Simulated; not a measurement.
# InSb: Mo on a In site

Aim: put Mo on a In site into a supercell of InSb (F-43m host), relax it, and see where its spin, its levels and any extra charge sit.

Program: an electronic-structure code. Level of theory: DFT PBE, scalar-relativistic, plane waves, PAW. These are calculated values, not measurements.

**1. The starting structure**

The structure is cubic, space group F-43m (No. 216). The conventional cell has a = 6.478 Å, b = 6.478 Å, c = 6.478 Å, α = 90.00°, β = 90.00°, γ = 90.00°. In (site symmetry -43m) is surrounded by 4 Sb at 2.81 Å. Sb (site symmetry -43m) has 4 In at 2.81 Å in its first shell of neighbours.

Coordinates:

```cif
data_structure
_symmetry_space_group_name_H-M 'P 1'
_symmetry_Int_Tables_number 1
_cell_length_a 13.7423
_cell_length_b 13.7423
_cell_length_c 13.7423
_cell_angle_alpha 60.000
_cell_angle_beta 60.000
_cell_angle_gamma 60.000
_cell_volume 1835.13
loop_
_atom_site_label
_atom_site_type_symbol
_atom_site_fract_x
_atom_site_fract_y
_atom_site_fract_z
_atom_site_occupancy
In1 In 0.00000 0.00000 0.00000 1
In2 In 0.00000 0.00000 0.33333 1
In3 In 0.00000 0.00000 0.66667 1
In4 In 0.00000 0.33333 0.00000 1
In5 In 0.00000 0.33333 0.33333 1
In6 In 0.00000 0.33333 0.66667 1
In7 In 0.00000 0.66667 0.00000 1
In8 In 0.00000 0.66667 0.33333 1
In9 In 0.00000 0.66667 0.66667 1
In10 In 0.33333 0.00000 0.00000 1
In11 In 0.33333 0.00000 0.33333 1
In12 In 0.33333 0.00000 0.66667 1
In13 In 0.33333 0.33333 0.00000 1
In14 In 0.33333 0.33333 0.33333 1
In15 In 0.33333 0.33333 0.66667 1
In16 In 0.33333 0.66667 0.00000 1
In17 In 0.33333 0.66667 0.33333 1
In18 In 0.33333 0.66667 0.66667 1
In19 In 0.66667 0.00000 0.00000 1
In20 In 0.66667 0.00000 0.33333 1
In21 In 0.66667 0.00000 0.66667 1
In22 In 0.66667 0.33333 0.00000 1
In23 In 0.66667 0.33333 0.33333 1
In24 In 0.66667 0.33333 0.66667 1
In25 In 0.66667 0.66667 0.00000 1
In26 In 0.66667 0.66667 0.33333 1
In27 In 0.66667 0.66667 0.66667 1
Sb1 Sb 0.08333 0.08333 0.08333 1
Sb2 Sb 0.08333 0.08333 0.41667 1
Sb3 Sb 0.08333 0.08333 0.75000 1
Sb4 Sb 0.08333 0.41667 0.08333 1
Sb5 Sb 0.08333 0.41667 0.41667 1
Sb6 Sb 0.08333 0.41667 0.75000 1
Sb7 Sb 0.08333 0.75000 0.08333 1
Sb8 Sb 0.08333 0.75000 0.41667 1
Sb9 Sb 0.08333 0.75000 0.75000 1
Sb10 Sb 0.41667 0.08333 0.08333 1
Sb11 Sb 0.41667 0.08333 0.41667 1
Sb12 Sb 0.41667 0.08333 0.75000 1
Sb13 Sb 0.41667 0.41667 0.08333 1
Sb14 Sb 0.41667 0.41667 0.41667 1
Sb15 Sb 0.41667 0.41667 0.75000 1
Sb16 Sb 0.41667 0.75000 0.08333 1
Sb17 Sb 0.41667 0.75000 0.41667 1
Sb18 Sb 0.41667 0.75000 0.75000 1
Sb19 Sb 0.75000 0.08333 0.08333 1
Sb20 Sb 0.75000 0.08333 0.41667 1
Sb21 Sb 0.75000 0.08333 0.75000 1
Sb22 Sb 0.75000 0.41667 0.08333 1
Sb23 Sb 0.75000 0.41667 0.41667 1
Sb24 Sb 0.75000 0.41667 0.75000 1
Sb25 Sb 0.75000 0.75000 0.08333 1
Sb26 Sb 0.75000 0.75000 0.41667 1
Sb27 Sb 0.75000 0.75000 0.75000 1
```

The runs take a perfect supercell of 54 atoms; the defect goes to fractional position (0.000, 0.000, 0.000).

**2. The perfect supercell**

input.yaml reads:

```yaml
crystal:
  lattice:
    - [0.0, 9.7173, 9.7173]
    - [9.7173, 0.0, 9.7173]
    - [9.7173, 9.7173, 0.0]
  atoms:
    - { symbol: In, position: [0.0, 0.0, 0.0] }
    - { symbol: In, position: [0.0, 0.0, 0.333333] }
    - { symbol: In, position: [0.0, 0.0, 0.666667] }
    - { symbol: In, position: [0.0, 0.333333, 0.0] }
    - { symbol: In, position: [0.0, 0.333333, 0.333333] }
    - { symbol: In, position: [0.0, 0.333333, 0.666667] }
    - { symbol: In, position: [0.0, 0.666667, 0.0] }
    - { symbol: In, position: [0.0, 0.666667, 0.333333] }
    - { symbol: In, position: [0.0, 0.666667, 0.666667] }
    - { symbol: In, position: [0.333333, 0.0, 0.0] }
    - { symbol: In, position: [0.333333, 0.0, 0.333333] }
    - { symbol: In, position: [0.333333, 0.0, 0.666667] }
    - { symbol: In, position: [0.333333, 0.333333, 0.0] }
    - { symbol: In, position: [0.333333, 0.333333, 0.333333] }
    - { symbol: In, position: [0.333333, 0.333333, 0.666667] }
    - { symbol: In, position: [0.333333, 0.666667, 0.0] }
    - { symbol: In, position: [0.333333, 0.666667, 0.333333] }
    - { symbol: In, position: [0.333333, 0.666667, 0.666667] }
    - { symbol: In, position: [0.666667, 0.0, 0.0] }
    - { symbol: In, position: [0.666667, 0.0, 0.333333] }
    - { symbol: In, position: [0.666667, 0.0, 0.666667] }
    - { symbol: In, position: [0.666667, 0.333333, 0.0] }
    - { symbol: In, position: [0.666667, 0.333333, 0.333333] }
    - { symbol: In, position: [0.666667, 0.333333, 0.666667] }
    - { symbol: In, position: [0.666667, 0.666667, 0.0] }
    - { symbol: In, position: [0.666667, 0.666667, 0.333333] }
    - { symbol: In, position: [0.666667, 0.666667, 0.666667] }
    - { symbol: Sb, position: [0.083333, 0.083333, 0.083333] }
    - { symbol: Sb, position: [0.083333, 0.083333, 0.416667] }
    - { symbol: Sb, position: [0.083333, 0.083333, 0.75] }
    - { symbol: Sb, position: [0.083333, 0.416667, 0.083333] }
    - { symbol: Sb, position: [0.083333, 0.416667, 0.416667] }
    - { symbol: Sb, position: [0.083333, 0.416667, 0.75] }
    - { symbol: Sb, position: [0.083333, 0.75, 0.083333] }
    - { symbol: Sb, position: [0.083333, 0.75, 0.416667] }
    - { symbol: Sb, position: [0.083333, 0.75, 0.75] }
    - { symbol: Sb, position: [0.416667, 0.083333, 0.083333] }
    - { symbol: Sb, position: [0.416667, 0.083333, 0.416667] }
    - { symbol: Sb, position: [0.416667, 0.083333, 0.75] }
    - { symbol: Sb, position: [0.416667, 0.416667, 0.083333] }
    - { symbol: Sb, position: [0.416667, 0.416667, 0.416667] }
    - { symbol: Sb, position: [0.416667, 0.416667, 0.75] }
    - { symbol: Sb, position: [0.416667, 0.75, 0.083333] }
    - { symbol: Sb, position: [0.416667, 0.75, 0.416667] }
    - { symbol: Sb, position: [0.416667, 0.75, 0.75] }
    - { symbol: Sb, position: [0.75, 0.083333, 0.083333] }
    - { symbol: Sb, position: [0.75, 0.083333, 0.416667] }
    - { symbol: Sb, position: [0.75, 0.083333, 0.75] }
    - { symbol: Sb, position: [0.75, 0.416667, 0.083333] }
    - { symbol: Sb, position: [0.75, 0.416667, 0.416667] }
    - { symbol: Sb, position: [0.75, 0.416667, 0.75] }
    - { symbol: Sb, position: [0.75, 0.75, 0.083333] }
    - { symbol: Sb, position: [0.75, 0.75, 0.416667] }
    - { symbol: Sb, position: [0.75, 0.75, 0.75] }
basis:
  ecutwfc: 420
  fft_grid_basis: typed
kpoints:
  mp_grid: { grid: [1, 1, 1] }
hamiltonian:
  xc: pbe
  pseudopotentials: { kind: paw }
scf:
  occupations: { method: gaussian, width: 0.05 }
output:
  forces: true
  stress: false
  eigenvalues: true
  bader: false
  write_density: true
  volumetric_format: npy
```

The run is started by

```console
$ dft run input.yaml --threads 8 --pin off --max-ram 16384MiB --backend cpu --events-out ev --progress --plain --runs-dir out
```

What it wrote, cut to the lines that bear on the results:

```text
Warning: the atoms were moved onto the symmetric positions of the space group found under crystal.symmetry.tolerance 1.0e-5 (fractional; no operation is sought that the atoms, as they stand in a round, miss by more than twice it, and no atom is moved by as much as it), and the run uses [...]
Warning: RAYON_NUM_THREADS=8 ignored (pool sized by the plan → 8); use --threads N
[...]
Pseudopotentials: kind: paw
Pseudopotential: In, paw, valence charge 13, recommended cutoff 420 eV (normal), In.paw
Pseudopotential: Sb, paw, valence charge 15, recommended cutoff 420 eV (normal), Sb.paw
Functional definition: PBE
[...]
Crystal: 54 atoms, lattice volume = 1835.130 Å³
Basis set: ecut = 420 eV, 35749 PW (Γ), exchange–correlation on 192×192×192 points (8 copies of the dense FFT grid, shifted against one another)
[...]
SCF iter   7: F=-326215.719264 eV  HF=-326215.719264 eV  |F-HF|=1.34e-9  |Δ(HF+E_count)|=   2.12e-7  Δρ=8.68e-7  dr2=9.42e-9  ethr=1.32e-11  ⟨swp⟩=14.0  Hψ=2724  notcnv=0
[...]
SCF converged after 7 iterations
Free energy (F): -326215.719264 eV
[...]
E sigma→0 (E₀):  -326215.680699 eV
Entropy (-TS):   -0.077131 eV (-1.428 meV/atom)
Fermi energy:    7.492374 eV
[...]
--- Forces (eV/Å), atoms counted from 1 ---
  atom   1  In    -0.00000000    -0.00000000    -0.00000000
  atom   2  In     0.00000000    -0.00000000    -0.00000000
  atom   3  In     0.00000000    -0.00000000    -0.00000000
  atom   4  In     0.00000000    -0.00000000    -0.00000000
  atom   5  In     0.00000000    -0.00000000    -0.00000000
  atom   6  In     0.00000000    -0.00000000    -0.00000000
  atom   7  In     0.00000000    -0.00000000    -0.00000000
  atom   8  In     0.00000000    -0.00000000    -0.00000000
[...]
--- Band table (eV) ---
[...]
```

Wall time 22 s (8 threads of Arm Neoverse N1, shared host); peak memory 2.6 GiB.

**3. Relaxing the defect cell**

Atoms within 3.2 Å of the site are nudged at random by about 0.03 Å, and the nearest get small starting moments, so that symmetry and spin can break.

Edit input.yaml of step 2 so:

```diff
@@ -6,3 +6,3 @@
   atoms:
-    - { symbol: In, position: [0.0, 0.0, 0.0] }
+    - { symbol: Mo, position: [-0.0009384169, 0.0039679676, 0.0013462475], spin: 0.5 }
     - { symbol: In, position: [0.0, 0.0, 0.333333] }
@@ -33,5 +33,5 @@
     - { symbol: In, position: [0.666667, 0.666667, 0.666667] }
-    - { symbol: Sb, position: [0.083333, 0.083333, 0.083333] }
+    - { symbol: Sb, position: [0.0828156765, 0.0844367494, 0.0839170568], spin: 0.5 }
     - { symbol: Sb, position: [0.083333, 0.083333, 0.416667] }
-    - { symbol: Sb, position: [0.083333, 0.083333, 0.75] }
+    - { symbol: Sb, position: [0.0843831205, 0.0825988718, 0.7515585761], spin: 0.5 }
     - { symbol: Sb, position: [0.083333, 0.416667, 0.083333] }
@@ -39,3 +39,3 @@
     - { symbol: Sb, position: [0.083333, 0.416667, 0.75] }
-    - { symbol: Sb, position: [0.083333, 0.75, 0.083333] }
+    - { symbol: Sb, position: [0.0847984982, 0.7531472544, 0.0809201924], spin: 0.5 }
     - { symbol: Sb, position: [0.083333, 0.75, 0.416667] }
@@ -51,3 +51,3 @@
     - { symbol: Sb, position: [0.416667, 0.75, 0.75] }
-    - { symbol: Sb, position: [0.75, 0.083333, 0.083333] }
+    - { symbol: Sb, position: [0.7491141944, 0.0786052604, 0.0847465435], spin: 0.5 }
     - { symbol: Sb, position: [0.75, 0.083333, 0.416667] }
@@ -60,2 +60,4 @@
     - { symbol: Sb, position: [0.75, 0.75, 0.75] }
+magnetization:
+  spin_polarized: true
 basis:
@@ -73,5 +75,10 @@
   stress: false
-  eigenvalues: true
+  eigenvalues: false
   bader: false
-  write_density: true
+  write_density: false
   volumetric_format: npy
+  populations: true
+relax:
+  adjacent_minimum: "off"
+  max_steps: 30
+  f_tol: 0.05
```

The run is started by

```console
$ dft run input.yaml --threads 8 --pin off --max-ram 16384MiB --backend cpu --events-out ev --progress --plain --runs-dir out
```

What it wrote:

```text
settings of this run that can trade accuracy for cost: output.eigenvalues: false. Do not mix this run's numbers with those of runs without the same settings; the input reference describes each key
Warning: RAYON_NUM_THREADS=8 ignored (pool sized by the plan → 8); use --threads N
Engine: dft, aarch64-unknown-linux-gnu
[... 1 set-up line as earlier in the session ...]
Pseudopotential: Mo, paw, valence charge 14, recommended cutoff 420 eV (normal), Mo.paw
[... 3 set-up lines as earlier in the session ...]
  parameter kappa = 0.804
  parameter beta = 0.06672455060314922
  exchange = pbe_x(kappa = kappa, mu = beta*pi^2/3)
  correlation = pbe_c(beta = beta)
Crystal: 54 atoms, lattice volume = 1835.130 Å³
Basis set: ecut = 420 eV, 35749 PW (Γ), exchange–correlation on 192×192×192 points (8 copies of the dense FFT grid, shifted against one another)
Bands: 456, of which v1, the nominal top of the filled ones, is band 379 counted from 1 (378 counted from 0)
Symmetry: 1 space group operations
Space group: P1 (ITA 1), of the structure as read, at distance tolerance 1.2e-4 Å
Magnetic group: BNS 1.1 (UNI 1), of the structure as read, at distance tolerance 1.2e-4 Å
k-points: 1
Non-local potential: Mo, projectors of the file, l = 0: 3, l = 1: 2, l = 2: 2, l = 3: 1
Non-local potential: In, projectors of the file, l = 0: 2, l = 1: 2, l = 2: 2, l = 3: 2
Non-local potential: Sb, projectors of the file, l = 0: 2, l = 1: 2, l = 2: 2, l = 3: 2
PAW form: soft (Blöchl's): semilocal exchange-correlation on the pseudo side does not see the compensation charge
PAW one-centre angular grid: Mo, 590 points (default); XC on 64 Gauss nodes
PAW one-centre angular grid: In, 590 points (default); XC on 64 Gauss nodes
PAW one-centre angular grid: Sb, 590 points (default); XC on 64 Gauss nodes
Initial density: superposition of atomic densities (chi_scale 0.1, normalization cell)
Starting moments: Σ|m| = 2.5 μB on 5 of 54 sites
Initial wavefunctions: pseudopotential atomic-orbital guess
Functional: x = pbe(κ = 0.804, μ = 0.2195149727645171), c = pbe(β = 0.06672455060314922)
iter 1 solved again at ethr=2.43e-3 eV; its pass at ethr=3.10e-3 eV (dr2=1.84e1 eV) is discarded
SCF iter   1: F=—  HF=-325573.477443 eV  |F-HF|=—  |Δ(HF+E_count)|=         —  Δρ=1.36e-2 (↑1.29e-2 ↓1.36e-2)  dr2=1.85e1  dr2_m=1.09e-1  M=1.720 μB ∫|m|=1.744 μB  β_m=0.30  ethr=2.43e-3  ⟨swp⟩=1.0  Hψ=4555  notcnv=0
Mixer restart at iter 1: flushing history
preconditioner: auto → Resta (q_TF=auto, 2.354 Å⁻¹)  ε∞=3.2  [insulator: Δε(μ)=0.160 eV  Ē_g=12.731 eV  σ=0.050 eV  W_gap=0.64  n_scr=410 (ndim 8)  ℏωp=19.0 eV  f_vac=0.015  D(μ)=35.01/eV (n_scr^D=180)  ε∞_Penn≈3.2]
spin=Collinear: Resta preconditioning applied to the charge; magnetization (m = ρ↑ − ρ↓) channel mixes plain (no charge-response kernel on spin).
SCF iter   2: F=—  HF=-325572.144011 eV  |F-HF|=—  |Δ(HF+E_count)|=    1.33e0  Δρ=9.96e-3 (↑9.84e-3 ↓9.96e-3)  dr2=8.36e0  dr2_m=1.20e-1  M=2.250 μB ∫|m|=2.274 μB  β_m=0.58  ethr=2.43e-3  ⟨swp⟩=7.5  Hψ=1677  notcnv=0  defer=4
preconditioner: auto → Kerker (q_TF=auto, 2.354 Å⁻¹)  [metal: Δε(μ)=0.021 eV  Ē_g=12.872 eV  σ=0.050 eV  W_gap=0.23  n_scr=410 (ndim 8)  ℏωp=19.0 eV  f_vac=0.025  D(μ)=33.42/eV (n_scr^D=168)]
spin=Collinear: Kerker preconditioning applied to the charge; magnetization (m = ρ↑ − ρ↓) channel mixes plain (no charge-response kernel on spin).
SCF iter   3: F=—  HF=-325572.437013 eV  |F-HF|=—  |Δ(HF+E_count)|=   2.93e-1  Δρ=3.44e-3 (↑3.44e-3 ↓3.38e-3)  dr2=2.71e0  dr2_m=1.43e-2  M=2.317 μB ∫|m|=2.336 μB  β_m=0.79  ethr=1.10e-3  ⟨swp⟩=2.0  Hψ=1134  notcnv=0  defer=130
SCF iter   4: F=—  HF=-325572.413402 eV  |F-HF|=—  |Δ(HF+E_count)|=   2.36e-2  Δρ=2.20e-3 (↑1.74e-3 ↓2.20e-3)  dr2=5.43e-1  dr2_m=3.14e-2  M=2.529 μB ∫|m|=2.609 μB  β_m=0.90  ethr=3.58e-4  ⟨swp⟩=2.0  Hψ=980  notcnv=0  defer=130
[... 127 lines left out ...]
    - { symbol: Sb, position: [0.07798285336837374, 0.07828906013161077, 0.07812116145804397] }
    - { symbol: Sb, position: [0.08251240800483078, 0.08264146469605488, 0.4175950022921143] }
    - { symbol: Sb, position: [0.0779525477076969, 0.07817393243065608, 0.7662431605545077] }
    - { symbol: Sb, position: [0.08252844630707168, 0.41773633626757434, 0.08252012887190885] }
    - { symbol: Sb, position: [0.08251474249705357, 0.4176416833025798, 0.4174566380814726] }
    - { symbol: Sb, position: [0.08419419809706663, 0.41671486003347835, 0.7496137610322544] }
    - { symbol: Sb, position: [0.07792365512508875, 0.766541997170916, 0.07795520682068574] }
    - { symbol: Sb, position: [0.08412641417903816, 0.7496859583384379, 0.41667469341313396] }
    - { symbol: Sb, position: [0.08410160146687112, 0.7497434539054384, 0.749715441523161] }
    - { symbol: Sb, position: [0.41740350234095047, 0.08255979082151202, 0.08270437972530609] }
    - { symbol: Sb, position: [0.41733230774828334, 0.08248164965899674, 0.417527701074427] }
    - { symbol: Sb, position: [0.4166703231945623, 0.08408626213648507, 0.749696500997569] }
    - { symbol: Sb, position: [0.4173486991571266, 0.41752129404594895, 0.0825351572789198] }
    - { symbol: Sb, position: [0.41659971807947704, 0.41642684348184267, 0.41649070766566043] }
    - { symbol: Sb, position: [0.41663859128588754, 0.41648070382295, 0.7503018919689975] }
    - { symbol: Sb, position: [0.4166907762509989, 0.7496331139770471, 0.08411977312091745] }
    - { symbol: Sb, position: [0.4166023642584181, 0.7500912187484982, 0.4166477728214967] }
    - { symbol: Sb, position: [0.41665659378791786, 0.7495831949131979, 0.7496709599351689] }
    - { symbol: Sb, position: [0.765933038250859, 0.07811494950932862, 0.07811719628916092] }
    - { symbol: Sb, position: [0.7496348530337746, 0.08406524894583933, 0.416775047089168] }
    - { symbol: Sb, position: [0.7496919793693841, 0.0840268784672677, 0.7496910004677767] }
    - { symbol: Sb, position: [0.749600298993809, 0.4167255883384974, 0.08410554824937055] }
    - { symbol: Sb, position: [0.750451415370368, 0.41647973078611933, 0.4165460397731422] }
    - { symbol: Sb, position: [0.7495949776202888, 0.4166781261283483, 0.7496681273553694] }
    - { symbol: Sb, position: [0.7496645243224136, 0.7497088788763309, 0.08413548831119522] }
    - { symbol: Sb, position: [0.7496083952237915, 0.7496600270297389, 0.41661445316941637] }
    - { symbol: Sb, position: [0.7501279101901817, 0.7498407350468823, 0.7500058533136967] }
--- Löwdin populations: 54 sites ---
  site symbol       q [e]    m [muB]
     0     Mo     13.9339     1.5945
     1     In     13.0002     0.0432
     2     In     13.0001     0.0433
     3     In     13.0002     0.0433
     4     In     12.9954     0.0081
     5     In     13.0001     0.0435
     6     In     13.0001     0.0435
     7     In     13.0001     0.0435
     8     In     12.9792    -0.0012
     9     In     13.0002     0.0431
    10     In     12.9955     0.0081
    11     In     13.0001     0.0433
    12     In     12.9954     0.0081
    13     In     12.9954     0.0081
    14     In     12.9884     0.0068
    15     In     13.0000     0.0434
    16     In     12.9884     0.0068
    17     In     12.9884     0.0068
    18     In     13.0001     0.0432
    19     In     13.0001     0.0432
    20     In     12.9792    -0.0012
    21     In     13.0001     0.0434
    22     In     12.9883     0.0068
    23     In     12.9883     0.0068
    24     In     12.9792    -0.0012
    25     In     12.9884     0.0068
    26     In     12.9792    -0.0012
    27     Sb     14.9485    -0.0522
    28     Sb     14.9580    -0.0065
    29     Sb     14.9481    -0.0523
    30     Sb     14.9581    -0.0066
    31     Sb     14.9582    -0.0068
    32     Sb     14.9734     0.0343
    33     Sb     14.9478    -0.0523
    34     Sb     14.9735     0.0344
    35     Sb     14.9736     0.0345
    36     Sb     14.9580    -0.0064
    37     Sb     14.9581    -0.0066
    38     Sb     14.9736     0.0343
    39     Sb     14.9582    -0.0067
    40     Sb     14.9806     0.0150
    41     Sb     14.9806     0.0150
    42     Sb     14.9736     0.0343
    43     Sb     14.9806     0.0150
    44     Sb     14.9736     0.0344
    45     Sb     14.9484    -0.0522
    46     Sb     14.9735     0.0342
    47     Sb     14.9736     0.0343
    48     Sb     14.9735     0.0342
    49     Sb     14.9806     0.0150
    50     Sb     14.9735     0.0343
    51     Sb     14.9736     0.0344
    52     Sb     14.9735     0.0344
    53     Sb     14.9811     0.0111
  spilling = 0.001465 (of n_electrons = 757.000000)
settings of this run that can trade accuracy for cost: output.eigenvalues: false. Do not mix this run's numbers with those of runs without the same settings; the input reference describes each key
```

It took 2.6 min on 8 threads of Arm Neoverse N1, shared host; peak memory 4.5 GiB.

```
step  energy from step 1 (eV)  largest force component (eV/Å)
   1                    0.000                           1.101
   2                   -0.460                           0.173
   3                   -0.481                           0.013
```

(Continued in part 2 of 4.)
